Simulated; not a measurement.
**Al₂O₃: a line through a two-coordinate scan**

One line of a two-coordinate grid on Al₂O₃ (P-6m2, No. 187; 5 atoms in the cell): lattice constant a (and b) is varied, at lattice constant c = 6.731 Å.

Method: DFT LDA+D3(BJ), scalar-relativistic, plane waves, PAW.

17 further runs of the same task are left out: 17 set aside as unsound or not needed.

**1. The structure to begin with**

Symmetry: P-6m2, No. 187, hexagonal system. The conventional cell has a = 2.822 Å, b = 2.822 Å, c = 6.940 Å, α = 90.00°, β = 90.00°, γ = 120.00°. Al (site symmetry 3m) has 6 O at 1.76 to 2.12 Å as nearest neighbours. O (site symmetry 3m) is surrounded by 3 Al at 1.76 Å. O (site symmetry -6m2) has 6 Al at 2.12 Å as nearest neighbours.

Structure file:

```
Al O
1.0
     2.82173    0.00000    0.00000
    -1.41086    2.44369    0.00000
     0.00000    0.00000    6.93952
Al O
2 3
Direct
  0.00000 0.00000 0.19655
  0.00000 0.00000 0.80345
  0.33333 0.66667 0.29317
  0.66667 0.33333 0.00000
  0.33333 0.66667 0.70683
```

It goes back to an entry of the Materials Project, which need not be the stable form.

It is the result of an earlier relaxation at this level (volume 9.57 Å³/atom; gap on the mesh: 4.79 eV).

**2. What is varied**

The energy is mapped over the lattice constants a and c of the conventional cell.

The axes are (1) lattice constant a (and b): 7 values from 2.737 to 2.906 Å; (2) lattice constant c: 7 values from 6.315 to 7.564 Å.

Nothing else is relaxed (fractional coordinates fixed). Energies count from the relaxed crystal. Points are written as (first, second).

**3. Grid point (2.737 Å, 6.731 Å)**

input.yaml

```yaml
crystal:
  lattice:
    - [2.7371, 0.0, 0.0]
    - [-1.36855, 2.3703981327, 0.0]
    - [0.0, 0.0, 6.7313]
  atoms:
    - { symbol: Al, position: [0.0, 0.0, 0.1965477898] }
    - { symbol: Al, position: [0.0, 0.0, 0.8034522102] }
    - { symbol: O, position: [0.3333333333, 0.6666666667, 0.2931655293] }
    - { symbol: O, position: [0.6666666667, 0.3333333333, 0.0] }
    - { symbol: O, position: [0.3333333333, 0.6666666667, 0.7068344707] }
basis:
  ecutwfc: 520.0
kpoints:
  mp_grid: { grid: [9, 9, 4] }
hamiltonian:
  xc: lda
  pseudopotentials: { kind: paw, paw: { folder: soft_1 } }
  dispersion: d3bj
scf:
  occupations: { method: gaussian, width: 0.05 }
output:
  forces: true
  stress: true
  eigenvalues: true
```

Run with:

```sh
$ dft run input.yaml --threads 1 --pin off --max-ram 2048MiB --backend cpu --events-out ev --progress --plain --runs-dir out
```

Output, cut to the lines that bear on the results:

```text
Warning: <dir> the record states the generating functional pbe (its physics header spells it `PBE`), which answers neither for hamiltonian.xc's functional nor for the lda family's — results may be inconsistent (PPs are generated against a specific XC)
[...]
Warning: the engine holds no damping parameters fitted to this dispersion correction and functional, so the run takes those fitted to pbe (hamiltonian.dispersion, under Limitations)
Warning: RAYON_NUM_THREADS=1 ignored (pool sized by the plan → 1); use --threads N
[...]
Pseudopotentials: kind: paw
Pseudopotential: Al, paw, valence charge 3, recommended cutoff 420 eV (normal), <dir>
Pseudopotential: O, paw, valence charge 6, recommended cutoff 420 eV (normal), <dir>
Functional definition: SPW92
[...]
Crystal: 5 atoms, lattice volume = 43.673 Å³
Basis set: ecut = 520 eV, 1189 PW (Γ)
Bands: 17, of which v1, the nominal top of the filled ones, is band 12 counted from 1 (11 counted from 0)
Symmetry: 12 space group operations
Space group: P-6m2 (ITA 187), of the structure as read, at distance tolerance 3.5e-5 Å
k-points: 36 of 324 (time reversal used)
[...]
SCF iter   1: F=—  HF=-2701.957245 eV  |F-HF|=—  |Δ(HF+E_count)|=         —  Δρ=1.37e-1  dr2=7.47e0  ethr=3.10e-3  ⟨swp⟩=6.3  Hψ=3716  notcnv=0
[...]
SCF iter   7: F=-2699.350433 eV  HF=-2699.350433 eV  |F-HF|=3.57e-9  |Δ(HF+E_count)|=   4.39e-7  Δρ=2.04e-5  dr2=4.73e-8  ethr=4.17e-10  ⟨swp⟩=5.7  Hψ=3531  notcnv=0
[...]
SCF converged after 7 iterations
Free energy (F): -2699.350433 eV
[...]
E sigma→0 (E₀):  -2699.350433 eV
Fermi energy:    9.762433 eV
[...]
--- Forces (eV/Å), atoms counted from 1 ---
  atom   1  Al    -0.00000000     0.00000000    -0.42046042
  atom   2  Al    -0.00000000     0.00000000     0.42046042
  atom   3  O      0.00000000    -0.00000000     1.31647358
  atom   4  O     -0.00000000     0.00000000    -0.00000000
  atom   5  O      0.00000000    -0.00000000    -1.31647358
[...]
--- Stress (GPa, compression-positive) ---
       26.984548       0.000000      -0.000000
        0.000000      26.984548       0.000000
       -0.000000       0.000000      16.379105
  P = ⅓ Tr σ = 23.4494 GPa (234.494 kbar)
--- Band table (eV; the first three rows and the last of 36) ---
  k-point 0: bands = ["-13.1750", "-11.4637", "-10.2244", "1.0114", "3.5556", "4.7849", "4.7849", "5.3328", "5.3328", "5.8645", "5.8645", "6.7891", "12.5910", "15.1300", "16.9334", "19.8177"]
[...]
```

It took 7.2 s on 1 thread of Arm Neoverse N1, shared host; peak memory 0.3 GiB.

That is 57 meV/atom from the zero.

**4. Grid point (2.793 Å, 6.731 Å)**

input.yaml: that of step 3 with these lines changed.

```diff
@@ -2,4 +2,4 @@
   lattice:
-    - [2.7371, 0.0, 0.0]
-    - [-1.36855, 2.3703981327, 0.0]
+    - [2.7935, 0.0, 0.0]
+    - [-1.39675, 2.4192419655, 0.0]
     - [0.0, 0.0, 6.7313]
```

Run with:

```sh
$ dft run input.yaml --threads 1 --pin off --max-ram 2048MiB --backend cpu --events-out ev --progress --plain --runs-dir out
```

Output, cut to the lines that bear on the results:

```text
[...]
SCF converged after 7 iterations
Free energy (F): -2699.554603 eV
[...]
E sigma→0 (E₀):  -2699.554603 eV
Fermi energy:    9.064183 eV
[...]
--- Forces (eV/Å), atoms counted from 1 ---
  atom   1  Al    -0.00000000    -0.00000000     0.14021400
  atom   2  Al    -0.00000000    -0.00000000    -0.14021400
  atom   3  O      0.00000000     0.00000000     0.66624348
  atom   4  O      0.00000000    -0.00000000    -0.00000000
  atom   5  O     -0.00000000     0.00000000    -0.66624348
[...]
--- Stress (GPa, compression-positive) ---
        9.585854       0.000000      -0.000000
        0.000000       9.585854      -0.000000
       -0.000000      -0.000000      12.289167
  P = ⅓ Tr σ = 10.4870 GPa (104.870 kbar)
--- Band table (eV; the first three rows and the last of 36) ---
  k-point 0: bands = ["-13.2941", "-11.6140", "-10.4497", "0.8511", "3.2761", "4.3191", "4.3191", "4.8886", "4.8886", "5.3588", "5.3588", "6.4486", "11.5692", "14.2125", "15.8851", "19.1742"]
[...]
```

It took 7.3 s on 1 thread of Arm Neoverse N1, shared host; peak memory 0.31 GiB.

That is 16 meV/atom from the zero.

**5. Grid point (2.822 Å, 6.731 Å)**

input.yaml: that of step 4 with these lines changed.

```diff
@@ -2,4 +2,4 @@
   lattice:
-    - [2.7935, 0.0, 0.0]
-    - [-1.39675, 2.4192419655, 0.0]
+    - [2.8217274771, 0.0, 0.0]
+    - [-1.4108637386, 2.4436876777, 0.0]
     - [0.0, 0.0, 6.7313]
```

Run with:

```sh
$ dft run input.yaml --threads 1 --pin off --max-ram 2048MiB --backend cpu --events-out ev --progress --plain --runs-dir out
```

Output, cut to the lines that bear on the results:

```text
Warning: <dir> the record states the generating functional pbe (its physics header spells it `PBE`), which answers neither for hamiltonian.xc's functional nor for the lda family's — results may be inconsistent (PPs are generated against a specific XC)
[...]
Warning: the engine holds no damping parameters fitted to this dispersion correction and functional, so the run takes those fitted to pbe (hamiltonian.dispersion, under Limitations)
Warning: RAYON_NUM_THREADS=1 ignored (pool sized by the plan → 1); use --threads N
[...]
[... 4 set-up lines as earlier in the session ...]
[...]
Crystal: 5 atoms, lattice volume = 46.415 Å³
Basis set: ecut = 520 eV, 1249 PW (Γ)
Bands: 17, of which v1, the nominal top of the filled ones, is band 12 counted from 1 (11 counted from 0)
[... 1 set-up line as earlier in the session ...]
Space group: P-6m2 (ITA 187), of the structure as read, at distance tolerance 3.6e-5 Å
k-points: 36 of 324 (time reversal used)
[...]
SCF iter   1: F=—  HF=-2701.872238 eV  |F-HF|=—  |Δ(HF+E_count)|=         —  Δρ=1.25e-1  dr2=6.87e0  ethr=3.10e-3  ⟨swp⟩=6.2  Hψ=3658  notcnv=0
[...]
SCF iter   7: F=-2699.587674 eV  HF=-2699.587674 eV  |F-HF|=7.25e-9  |Δ(HF+E_count)|=   5.70e-7  Δρ=1.99e-5  dr2=5.04e-8  ethr=4.17e-10  ⟨swp⟩=5.4  Hψ=3422  notcnv=0
[...]
SCF converged after 7 iterations
Free energy (F): -2699.587674 eV
[...]
E sigma→0 (E₀):  -2699.587674 eV
Fermi energy:    8.731295 eV
[...]
--- Forces (eV/Å), atoms counted from 1 ---
  atom   1  Al    -0.00000000    -0.00000000     0.38231795
  atom   2  Al    -0.00000000    -0.00000000    -0.38231795
  atom   3  O      0.00000000     0.00000000     0.38119746
  atom   4  O      0.00000000     0.00000000     0.00000000
  atom   5  O      0.00000000     0.00000000    -0.38119746
[...]
--- Stress (GPa, compression-positive) ---
        2.014032       0.000000       0.000000
        0.000000       2.014032       0.000000
        0.000000       0.000000      10.551093
  P = ⅓ Tr σ = 4.8597 GPa (48.597 kbar)
--- Band table (eV; the first three rows and the last of 36) ---
  k-point 0: bands = ["-13.3500", "-11.6860", "-10.5593", "0.7745", "3.1392", "4.0989", "4.0989", "4.6783", "4.6783", "5.1201", "5.1201", "6.2829", "11.0793", "13.7735", "15.3825", "18.8645"]
[...]
```

It took 7.2 s on 1 thread of Arm Neoverse N1, shared host; peak memory 0.31 GiB.

Energy on the map's scale: 9 meV/atom.

**6. The run at (2.850 Å, 6.731 Å)**

input.yaml: that of step 5 with these lines changed.

```diff
@@ -2,4 +2,4 @@
   lattice:
-    - [2.8217274771, 0.0, 0.0]
-    - [-1.4108637386, 2.4436876777, 0.0]
+    - [2.8499, 0.0, 0.0]
+    - [-1.42495, 2.4680857982, 0.0]
     - [0.0, 0.0, 6.7313]
```

Run with:

```sh
$ dft run input.yaml --threads 1 --pin off --max-ram 2048MiB --backend cpu --events-out ev --progress --plain --runs-dir out
```

Output, cut to the lines that bear on the results:

```text
[...]
SCF converged after 7 iterations
Free energy (F): -2699.579040 eV
[...]
E sigma→0 (E₀):  -2699.579040 eV
Fermi energy:    8.407916 eV
[...]
--- Forces (eV/Å), atoms counted from 1 ---
  atom   1  Al    -0.00000000    -0.00000000     0.60070933
  atom   2  Al    -0.00000000    -0.00000000    -0.60070933
  atom   3  O      0.00000000     0.00000000     0.12119230
  atom   4  O     -0.00000000    -0.00000000    -0.00000000
  atom   5  O      0.00000000     0.00000000    -0.12119230
[...]
--- Stress (GPa, compression-positive) ---
       -4.864054      -0.000000      -0.000000
       -0.000000      -4.864054       0.000000
       -0.000000       0.000000       8.996359
  P = ⅓ Tr σ = -0.2439 GPa (-2.439 kbar)
--- Band table (eV; the first three rows and the last of 36) ---
  k-point 0: bands = ["-13.4037", "-11.7560", "-10.6666", "0.7001", "3.0044", "3.8872", "3.8872", "4.4758", "4.4758", "4.8907", "4.8907", "6.1205", "10.6039", "13.3482", "14.8949", "18.5633"]
[...]
```

Run time: 7.3 s. Hardware: 1 thread of Arm Neoverse N1, shared host; peak memory 0.31 GiB.

That is 11 meV/atom from the zero.

**7. The run at (2.878 Å, 6.731 Å)**

input.yaml: that of step 6 with these lines changed.

```diff
@@ -2,4 +2,4 @@
   lattice:
-    - [2.8499, 0.0, 0.0]
-    - [-1.42495, 2.4680857982, 0.0]
+    - [2.8782, 0.0, 0.0]
+    - [-1.4391, 2.4925943172, 0.0]
     - [0.0, 0.0, 6.7313]
@@ -25 +25,5 @@
   eigenvalues: true
+  write_density: true
+  write_potential: true
+  elf: true
+  volumetric_format: npy
```

Run with:

```sh
$ dft run input.yaml --threads 1 --pin off --max-ram 2048MiB --backend cpu --events-out ev --progress --plain --runs-dir out
```

Output, cut to the lines that bear on the results:

```text
Warning: <dir> the record states the generating functional pbe (its physics header spells it `PBE`), which answers neither for hamiltonian.xc's functional nor for the lda family's — results may be inconsistent (PPs are generated against a specific XC)
[...]
Warning: the engine holds no damping parameters fitted to this dispersion correction and functional, so the run takes those fitted to pbe (hamiltonian.dispersion, under Limitations)
Warning: RAYON_NUM_THREADS=1 ignored (pool sized by the plan → 1); use --threads N
[...]
[... 4 set-up lines as earlier in the session ...]
[...]
Crystal: 5 atoms, lattice volume = 48.292 Å³
Basis set: ecut = 520 eV, 1321 PW (Γ)
Bands: 17, of which v1, the nominal top of the filled ones, is band 12 counted from 1 (11 counted from 0)
[... 2 set-up lines as earlier in the session ...]
k-points: 36 of 324 (time reversal used)
[...]
SCF iter   1: F=—  HF=-2701.641125 eV  |F-HF|=—  |Δ(HF+E_count)|=         —  Δρ=1.17e-1  dr2=6.54e0  ethr=3.10e-3  ⟨swp⟩=6.3  Hψ=3656  notcnv=0
[...]
SCF iter   7: F=-2699.531505 eV  HF=-2699.531505 eV  |F-HF|=1.41e-8  |Δ(HF+E_count)|=   7.48e-7  Δρ=1.34e-5  dr2=3.09e-8  ethr=4.17e-10  ⟨swp⟩=13.9  Hψ=5323  notcnv=0
[...]
SCF converged after 7 iterations
Free energy (F): -2699.531505 eV
[...]
E sigma→0 (E₀):  -2699.531505 eV
Fermi energy:    8.091721 eV
[...]
--- Forces (eV/Å), atoms counted from 1 ---
  atom   1  Al     0.00000000     0.00000000     0.79831127
  atom   2  Al    -0.00000000     0.00000000    -0.79831127
  atom   3  O     -0.00000000    -0.00000000    -0.11700483
  atom   4  O      0.00000000     0.00000000     0.00000000
  atom   5  O     -0.00000000    -0.00000000     0.11700483
[...]
--- Stress (GPa, compression-positive) ---
      -11.142500       0.000000       0.000000
        0.000000     -11.142500       0.000000
        0.000000       0.000000       7.598505
  P = ⅓ Tr σ = -4.8955 GPa (-48.955 kbar)
--- Band table (eV; the first three rows and the last of 36) ---
  k-point 0: bands = ["-13.4556", "-11.8247", "-10.7726", "0.6274", "2.8706", "3.6823", "3.6823", "4.2794", "4.2794", "4.6687", "4.6687", "5.9604", "10.1399", "12.9336", "14.4185", "18.2685", "19.8374"]
[...]
```

Wall time 10 s (1 thread of Arm Neoverse N1, shared host); peak memory 0.32 GiB.

Density in a lattice plane of the grid's cell (edges 2.88 and 6.73 Å, at 0.667 of the third edge), which holds O.

Values in e/Å³, 12 rows by 6 columns:
```
0.28 0.14 0.11 0.14 0.28 0.43
0.25 0.48 0.71 0.48 0.25 0.19
0.45 2.49 6.10 2.50 0.45 0.18
0.35 2.48 6.60 2.48 0.36 0.13
0.09 0.34 0.62 0.34 0.09 0.04
0.03 0.06 0.08 0.06 0.03 0.02
0.09 0.34 0.62 0.34 0.09 0.04
0.35 2.48 6.60 2.48 0.36 0.13
0.45 2.49 6.10 2.50 0.45 0.18
0.25 0.48 0.71 0.48 0.25 0.19
0.28 0.14 0.11 0.14 0.28 0.43
0.41 0.13 0.06 0.13 0.41 0.74
```
Columns run along the first of these edges and rows up along the second, over one cell in 6 and 12 even steps from the bottom left corner. Atoms in the plane (fractional): O at (0.33, 0.29), O at (0.33, 0.71).

ELF in the same plane.

Ten even steps from ' ' (0.01) to '@' (0.84):
```
++::        --**%%%%
--............==****
..--++****==::..::::
==##@@@@@@%%##--  ..
##@@@@**##@@@@++..::
%%@@%%==++@@@@**..::
**@@@@@@@@@@@@++..::
==##@@@@@@@@##::  ..
..::==++++--::      
                    
..::==++++--::      
==##@@@@@@@@##::  ..
**@@@@@@@@@@@@++..::
%%@@%%==++@@@@**..::
##@@@@**##@@@@++..::
==##@@@@@@%%##--  ..
..--++****==::..::::
--............==****
++::        --**%%%%
**::      ..==##@@%%
```
Columns run along the first of these edges and rows up along the second, over one cell in 10 and 20 even steps from the bottom left corner. Atoms in the plane (fractional): O at (0.33, 0.29), O at (0.33, 0.71).

Both are smooth fields of the valence electrons: close to the nuclei they are not physical.

The highest ELF values outside the cores: 0.87 on the O–Al line, 0.7 Å from O; 0.86 in the shell around O, 0.6 Å from O.

That is 20 meV/atom from the zero.

**8. Grid point (2.906 Å, 6.731 Å)**

input.yaml: that of step 7 with these lines changed.

```diff
@@ -2,4 +2,4 @@
   lattice:
-    - [2.8782, 0.0, 0.0]
-    - [-1.4391, 2.4925943172, 0.0]
+    - [2.9064, 0.0, 0.0]
+    - [-1.4532, 2.5170162335, 0.0]
     - [0.0, 0.0, 6.7313]
@@ -25,5 +25 @@
   eigenvalues: true
-  write_density: true
-  write_potential: true
-  elf: true
-  volumetric_format: npy
```

Run with:

```sh
$ dft run input.yaml --threads 1 --pin off --max-ram 2048MiB --backend cpu --events-out ev --progress --plain --runs-dir out
```

Output, cut to the lines that bear on the results:

```text
[...]
SCF converged after 7 iterations
Free energy (F): -2699.448221 eV
[...]
E sigma→0 (E₀):  -2699.448221 eV
Fermi energy:    7.784913 eV
[...]
--- Forces (eV/Å), atoms counted from 1 ---
  atom   1  Al     0.00000000    -0.00000000     0.97520906
  atom   2  Al     0.00000000    -0.00000000    -0.97520906
  atom   3  O      0.00000000     0.00000000    -0.33312925
  atom   4  O      0.00000000    -0.00000000    -0.00000000
  atom   5  O      0.00000000     0.00000000     0.33312925
[...]
--- Stress (GPa, compression-positive) ---
      -16.818603       0.000000      -0.000000
        0.000000     -16.818603      -0.000000
       -0.000000      -0.000000       6.353394
  P = ⅓ Tr σ = -9.0946 GPa (-90.946 kbar)
--- Band table (eV; the first three rows and the last of 36) ---
  k-point 0: bands = ["-13.5056", "-11.8916", "-10.8764", "0.5567", "2.7389", "3.4855", "3.4855", "4.0905", "4.0905", "4.4554", "4.4554", "5.8038", "9.6904", "12.5326", "13.9568", "17.9823"]
[...]
```

Run time: 7.4 s. Hardware: 1 thread of Arm Neoverse N1, shared host; peak memory 0.31 GiB.

On the map this point reads 37 meV/atom.

**9. What came out**

```
lattice constant a (and b) (Å)  step  energy (meV/atom)  slope (meV/atom per Å)  pressure (GPa)  band gap on the k-mesh (eV)  largest force on an atom (eV/Å)
                         2.737     3                 57                   −1075            23.4                         5.66                             1.32
                         2.765     –                 31                    −720            16.7                         5.33                             0.98
                         2.793     4                 16                    −390            10.5                         5.01                             0.67
                         2.822     5                  9                     −83             4.9                         4.70                             0.38
                         2.850     6                 11                     202            −0.2                         4.39                             0.60
                         2.878     7                 20                     467            −4.9                         4.10                             0.80
                         2.906     8                 37                     711            −9.1                         3.81                             0.97
```

Energies count from the relaxed crystal. Rows without a step come from runs not printed here or follow by symmetry. Slopes come from the forces (and the stress, where the cell changes), not from differences of energies.

**Reading.** Along the line the energy is lowest at 2.822 Å, 9 meV/atom from the zero. A fit to energies and slopes at the lowest point and its two neighbours puts the minimum at 2.8297 Å, with a curvature of about 10000 meV/atom per Å². The highest point computed, at 2.737 Å, lies 47 meV/atom above the lowest. This is one cut through a surface in two coordinates; the map's lowest point lies off it. A rigid map gives upper bounds: relaxing the other coordinates can only lower a point.

The gaps are Kohn-Sham values of a semilocal functional, not quasiparticle or optical gaps. Such gaps usually fall short of the measured ones.
